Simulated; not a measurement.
**VRu: a scan of the volume**

The task, for VRu: follow the energy without spin against volume.

Method: DFT PBE, scalar-relativistic, plane waves, PAW.

### 1 Starting point

The structure is tetragonal, space group P4/mmm (No. 123). Conventional cell: a = 2.960 Å, b = 2.960 Å, c = 3.090 Å, α = 90.00°, β = 90.00°, γ = 90.00°. V (site symmetry 4/mmm) has 8 Ru at 2.60 Å and 6 V at 2.96 to 3.09 Å as nearest neighbours. Around Ru (site symmetry 4/mmm) lie 8 V at 2.60 Å and 6 Ru at 2.96 to 3.09 Å.

As a file:

```
CELL_PARAMETERS angstrom
2.96000 0.00000 0.00000
0.00000 2.96000 0.00000
0.00000 0.00000 3.09000
ATOMIC_POSITIONS crystal
V 0.50000 0.50000 0.50000
Ru 0.00000 0.00000 0.00000
```

The structure comes from the Crystallography Open Database; it is used as listed.

### 2 The base input

Input file input.yaml:

```yaml
crystal:
  lattice:
    - [2.96, 0.0, 0.0]
    - [0.0, 2.96, 0.0]
    - [0.0, 0.0, 3.09]
  atoms:
    - { symbol: V, position: [0.5, 0.5, 0.5] }
    - { symbol: Ru, position: [0.0, 0.0, 0.0] }
basis:
  ecutwfc: 420
kpoints:
  mp_grid: { grid: [14, 14, 14] }
hamiltonian:
  xc: pbe
scf:
  occupations: { method: gaussian, width: 0.1 }
output:
  forces: true
  stress: true
  eigenvalues: true
  populations: true
  write_density: true
  write_potential: true
  elf: true
  volumetric_format: npy
```

Its results, from an earlier run: -4395.7687 eV/atom at zero smearing, pressure 0.78 GPa, largest force 0.000 eV/Å, no gap on the mesh, in 6 SCF cycles and 12 s.

### 3 V/V0 = 0.8, start: no spin polarisation

Input file input.yaml:

```yaml
crystal:
  lattice:
    - [2.7478205895, 0.0, 0.0]
    - [0.0, 2.7478205895, 0.0]
    - [0.0, 0.0, 2.8685018992]
  atoms:
    - { symbol: V, position: [0.5, 0.5, 0.5] }
    - { symbol: Ru, position: [0.0, 0.0, 0.0] }
basis:
  ecutwfc: 420
kpoints:
  mp_grid: { grid: [14, 14, 14] }
hamiltonian:
  xc: pbe
scf:
  occupations: { method: gaussian, width: 0.1 }
  lower_state_search: "off"
output:
  forces: true
  stress: true
  eigenvalues: true
```

Started as:

```bash
dft run input.yaml --threads 1 --pin off --max-ram 2560MiB --backend cpu --events-out ev --progress --plain --runs-dir out
```

Log, shortened:

```text
Warning: RAYON_NUM_THREADS=1 ignored (pool sized by the plan → 1); use --threads N
[...]
Pseudopotentials: kind: paw
Pseudopotential: V, paw, valence charge 13, recommended cutoff 420 eV (normal), V.paw
Pseudopotential: Ru, paw, valence charge 16, recommended cutoff 420 eV (normal), Ru.paw
Functional definition: PBE
[...]
Crystal: 2 atoms, lattice volume = 21.659 Å³
Basis set: ecut = 420 eV, 437 PW (Γ), exchange–correlation on 40×40×40 points (8 copies of the dense FFT grid, shifted against one another)
Bands: 19, of which v1, the nominal top of the filled ones, is band 15 counted from 1 (14 counted from 0)
Symmetry: 16 space group operations
Space group: P4/mmm (ITA 123), of the structure as read, at distance tolerance 2.8e-5 Å
k-points: 288 of 2744
[...]
SCF iter   1: F=—  HF=-8790.260388 eV  |F-HF|=—  |Δ(HF+E_count)|=         —  Δρ=1.75e-2  dr2=6.69e-2  ethr=1.77e-3  ⟨swp⟩=5.0  Hψ=21997  notcnv=0
[...]
SCF iter   7: F=-8790.247631 eV  HF=-8790.247631 eV  |F-HF|=2.97e-9  |Δ(HF+E_count)|=   1.17e-8  Δρ=4.56e-6  dr2=3.78e-9  ethr=1.36e-10  ⟨swp⟩=2.2  Hψ=18213  notcnv=0
[...]
SCF converged after 7 iterations
Free energy (F): -8790.247631 eV
[...]
E sigma→0 (E₀):  -8790.241900 eV
Entropy (-TS):   -0.011462 eV (-5.731 meV/atom)
Fermi energy:    26.757572 eV
[...]
--- Forces (eV/Å), atoms counted from 1 ---
  atom   1  V      0.00000000    -0.00000000    -0.00000000
  atom   2  Ru    -0.00000000     0.00000000     0.00000000
[...]
--- Stress (GPa, compression-positive) ---
       95.750813      -0.000000       0.000000
       -0.000000      95.750813      -0.000000
        0.000000      -0.000000      86.128706
  P = ⅓ Tr σ = 92.5434 GPa (925.434 kbar)
--- Band table (eV; the first three rows and the last of 288) ---
  k-point 0: bands = ["-46.9042", "-37.9167", "-16.9479", "-16.7955", "-16.7955", "-11.6257", "-11.5673", "-11.5673", "17.8861", "19.0685", "19.2034", "23.8779", "23.8779", "24.3997", "27.2994", "27.8891", "29.7690", "29.9017", "29.9017"]
[...]
```

Run time: 7.6 s. Hardware: 1 thread of Arm Neoverse V1, shared host; peak memory 0.38 GiB.

This run gives -4395.1210 eV/atom at zero smearing, pressure 92.54 GPa and no gap on the mesh.

### 4 V/V0 = 0.86, start: no spin polarisation

Edit input.yaml of step 3 so:

```diff
@@ -2,5 +2,5 @@
   lattice:
-    - [2.7478205895, 0.0, 0.0]
-    - [0.0, 2.7478205895, 0.0]
-    - [0.0, 0.0, 2.8685018992]
+    - [2.8148668823, 0.0, 0.0]
+    - [0.0, 2.8148668823, 0.0]
+    - [0.0, 0.0, 2.9384927926]
   atoms:
@@ -21 +21,5 @@
   eigenvalues: true
+  write_density: true
+  write_potential: true
+  elf: true
+  volumetric_format: npy
```

Started as:

```bash
dft run input.yaml --threads 1 --pin off --max-ram 2560MiB --backend cpu --events-out ev --progress --plain --runs-dir out
```

Log, shortened:

```text
Warning: RAYON_NUM_THREADS=1 ignored (pool sized by the plan → 1); use --threads N
[...]
[... 4 set-up lines as earlier in the session ...]
[...]
Crystal: 2 atoms, lattice volume = 23.283 Å³
Basis set: ecut = 420 eV, 461 PW (Γ), exchange–correlation on 40×40×40 points (8 copies of the dense FFT grid, shifted against one another)
Bands: 19, of which v1, the nominal top of the filled ones, is band 15 counted from 1 (14 counted from 0)
[... 1 set-up line as earlier in the session ...]
Space group: P4/mmm (ITA 123), of the structure as read, at distance tolerance 2.9e-5 Å
k-points: 288 of 2744
[...]
SCF iter   1: F=—  HF=-8790.983736 eV  |F-HF|=—  |Δ(HF+E_count)|=         —  Δρ=1.10e-2  dr2=2.35e-2  ethr=1.77e-3  ⟨swp⟩=5.0  Hψ=21905  notcnv=0
[...]
SCF iter   6: F=-8790.979086 eV  HF=-8790.979086 eV  |F-HF|=1.12e-8  |Δ(HF+E_count)|=   2.70e-8  Δρ=1.22e-5  dr2=1.62e-8  ethr=3.45e-10  ⟨swp⟩=8.6  Hψ=33762  notcnv=0
[...]
SCF converged after 6 iterations
Free energy (F): -8790.979086 eV
[...]
E sigma→0 (E₀):  -8790.972802 eV
Entropy (-TS):   -0.012569 eV (-6.284 meV/atom)
Fermi energy:    24.660704 eV
[...]
--- Forces (eV/Å), atoms counted from 1 ---
  atom   1  V      0.00000000     0.00000000     0.00000000
  atom   2  Ru    -0.00000000    -0.00000000     0.00000000
[...]
--- Stress (GPa, compression-positive) ---
       56.287237       0.000000       0.000000
        0.000000      56.287237       0.000000
        0.000000       0.000000      49.043642
  P = ⅓ Tr σ = 53.8727 GPa (538.727 kbar)
--- Band table (eV; the first three rows and the last of 288) ---
  k-point 0: bands = ["-48.8448", "-40.0624", "-18.8697", "-18.7413", "-18.7413", "-13.7927", "-13.7463", "-13.7463", "16.0462", "17.6800", "17.8020", "22.0204", "22.0204", "22.4942", "25.1656", "25.6927", "27.3626", "27.4814", "27.4814"]
[...]
```

It took 8.9 s on 1 thread of Arm Neoverse V1, shared host; peak memory 0.39 GiB.

Density in a lattice plane of the grid's cell (edges 2.81 and 2.94 Å, at 0.000 of the third edge), which holds Ru.

Values in e/Å³, 12 rows by 12 columns:
```
 9.34  8.53  5.76  2.50  0.77  0.44  0.38  0.44  0.77  2.50  5.76  8.53
 6.26  5.51  3.53  1.53  0.60  0.40  0.36  0.40  0.60  1.53  3.53  5.51
 2.57  2.20  1.42  0.76  0.45  0.36  0.33  0.36  0.45  0.76  1.42  2.20
 0.71  0.65  0.54  0.43  0.36  0.32  0.31  0.32  0.36  0.43  0.54  0.65
 0.40  0.39  0.37  0.34  0.31  0.30  0.29  0.30  0.31  0.34  0.37  0.39
 0.35  0.34  0.33  0.32  0.30  0.29  0.28  0.29  0.30  0.32  0.33  0.34
 0.40  0.39  0.37  0.34  0.31  0.30  0.29  0.30  0.31  0.34  0.37  0.39
 0.71  0.65  0.54  0.43  0.36  0.32  0.31  0.32  0.36  0.43  0.54  0.65
 2.57  2.20  1.42  0.76  0.45  0.36  0.33  0.36  0.45  0.76  1.42  2.20
 6.26  5.51  3.53  1.53  0.60  0.40  0.36  0.40  0.60  1.53  3.53  5.51
 9.34  8.53  5.76  2.50  0.77  0.44  0.38  0.44  0.77  2.50  5.76  8.53
10.15  9.46  6.63  2.96  0.86  0.46  0.39  0.46  0.86  2.96  6.63  9.46
```
Columns run along the first of these edges and rows up along the second, over one cell in 12 and 12 even steps from the bottom left corner. Atoms in the plane (fractional): Ru at (0.00, 0.00).

ELF in the same plane.

Ten even steps from '0' (0.15) to '9' (0.66):
```
2479975211333112579974
6789974212343212479987
8999864223444322468999
8988753223555322357889
5555432234555432234555
3322222344555443222223
1111223444444444322111
1122344444444444443221
3344455444333444554443
4444555444333444555444
3344455444333444554443
1122344444444444443221
1111223444444444322111
3322222344555443222223
5555432234555432234555
8988753223555322357889
8999864223444322468999
6789974212343212479987
2479975211333112579974
0258975211333112579852
```
Columns run along the first of these edges and rows up along the second, over one cell in 22 and 20 even steps from the bottom left corner. Atoms in the plane (fractional): Ru at (0.00, 0.00).

Both are smooth fields of the valence electrons: close to the nuclei they are not physical.

This run gives -4395.4864 eV/atom at zero smearing, pressure 53.87 GPa and no gap on the mesh.

### 5 V/V0 = 0.92, start: no spin polarisation

Edit input.yaml of step 4 so:

```diff
@@ -2,5 +2,5 @@
   lattice:
-    - [2.8148668823, 0.0, 0.0]
-    - [0.0, 2.8148668823, 0.0]
-    - [0.0, 0.0, 2.9384927926]
+    - [2.8788629256, 0.0, 0.0]
+    - [0.0, 2.8788629256, 0.0]
+    - [0.0, 0.0, 3.005299473]
   atoms:
@@ -21,5 +21 @@
   eigenvalues: true
-  write_density: true
-  write_potential: true
-  elf: true
-  volumetric_format: npy
```

Started as:

```bash
dft run input.yaml --threads 1 --pin off --max-ram 2560MiB --backend cpu --events-out ev --progress --plain --runs-dir out
```

Log, shortened:

```text
[...]
SCF converged after 6 iterations
Free energy (F): -8791.376715 eV
[...]
E sigma→0 (E₀):  -8791.369451 eV
Entropy (-TS):   -0.014528 eV (-7.264 meV/atom)
Fermi energy:    22.818923 eV
[...]
--- Forces (eV/Å), atoms counted from 1 ---
  atom   1  V      0.00000000     0.00000000     0.00000000
  atom   2  Ru     0.00000000     0.00000000     0.00000000
[...]
--- Stress (GPa, compression-positive) ---
       27.819340       0.000000       0.000000
        0.000000      27.819340       0.000000
        0.000000       0.000000      22.663296
  P = ⅓ Tr σ = 26.1007 GPa (261.007 kbar)
--- Band table (eV; the first three rows and the last of 288) ---
  k-point 0: bands = ["-50.5518", "-41.9539", "-20.5595", "-20.4516", "-20.4516", "-15.6957", "-15.6594", "-15.6594", "14.4807", "16.4508", "16.5603", "20.3883", "20.3883", "20.8199", "23.2889", "23.7641", "25.2579", "25.3655", "25.3655"]
[...]
```

Run time: 9 s. Hardware: 1 thread of Arm Neoverse V1, shared host; peak memory 0.4 GiB.

Read-out: -4395.6847 eV/atom at zero smearing, pressure 26.10 GPa and no gap on the mesh.

### 6 V/V0 = 0.96, start: no spin polarisation

Edit input.yaml of step 5 so:

```diff
@@ -2,5 +2,5 @@
   lattice:
-    - [2.8788629256, 0.0, 0.0]
-    - [0.0, 2.8788629256, 0.0]
-    - [0.0, 0.0, 3.005299473]
+    - [2.919995096, 0.0, 0.0]
+    - [0.0, 2.919995096, 0.0]
+    - [0.0, 0.0, 3.0482381239]
   atoms:
```

Started as:

```bash
dft run input.yaml --threads 1 --pin off --max-ram 2560MiB --backend cpu --events-out ev --progress --plain --runs-dir out
```

Log, shortened:

```text
Warning: RAYON_NUM_THREADS=1 ignored (pool sized by the plan → 1); use --threads N
[...]
[... 4 set-up lines as earlier in the session ...]
[...]
Crystal: 2 atoms, lattice volume = 25.990 Å³
Basis set: ecut = 420 eV, 495 PW (Γ), exchange–correlation on 40×40×48 points (8 copies of the dense FFT grid, shifted against one another)
Bands: 19, of which v1, the nominal top of the filled ones, is band 15 counted from 1 (14 counted from 0)
[... 1 set-up line as earlier in the session ...]
Space group: P4/mmm (ITA 123), of the structure as read, at distance tolerance 3.0e-5 Å
k-points: 288 of 2744
[...]
SCF iter   1: F=—  HF=-8791.504172 eV  |F-HF|=—  |Δ(HF+E_count)|=         —  Δρ=6.56e-3  dr2=3.37e-3  ethr=1.77e-3  ⟨swp⟩=5.0  Hψ=21697  notcnv=0
[...]
SCF iter   6: F=-8791.503986 eV  HF=-8791.503986 eV  |F-HF|=4.01e-8  |Δ(HF+E_count)|=   2.78e-8  Δρ=1.22e-5  dr2=4.63e-8  ethr=3.45e-10  ⟨swp⟩=4.2  Hψ=16785  notcnv=0
[...]
SCF converged after 6 iterations
Free energy (F): -8791.503986 eV
[...]
E sigma→0 (E₀):  -8791.496034 eV
Entropy (-TS):   -0.015904 eV (-7.952 meV/atom)
Fermi energy:    21.708121 eV
[...]
--- Forces (eV/Å), atoms counted from 1 ---
  atom   1  V      0.00000000     0.00000000     0.00000000
  atom   2  Ru    -0.00000000     0.00000000     0.00000000
[...]
--- Stress (GPa, compression-positive) ---
       13.421640       0.000000       0.000000
        0.000000      13.421640       0.000000
        0.000000       0.000000       9.364754
  P = ⅓ Tr σ = 12.0693 GPa (120.693 kbar)
--- Band table (eV; the first three rows and the last of 288) ---
  k-point 0: bands = ["-51.5798", "-43.0970", "-21.5772", "-21.4814", "-21.4814", "-16.8427", "-16.8124", "-16.8124", "13.5610", "15.7063", "15.8078", "19.4051", "19.4051", "19.8114", "22.1574", "22.6029", "23.9942", "24.0955", "24.0955"]
[...]
```

Run time: 7.2 s. Hardware: 1 thread of Arm Neoverse V1, shared host; peak memory 0.4 GiB.

Read-out: -4395.7480 eV/atom at zero smearing, pressure 12.07 GPa and no gap on the mesh.

[end of part 1 of 2]
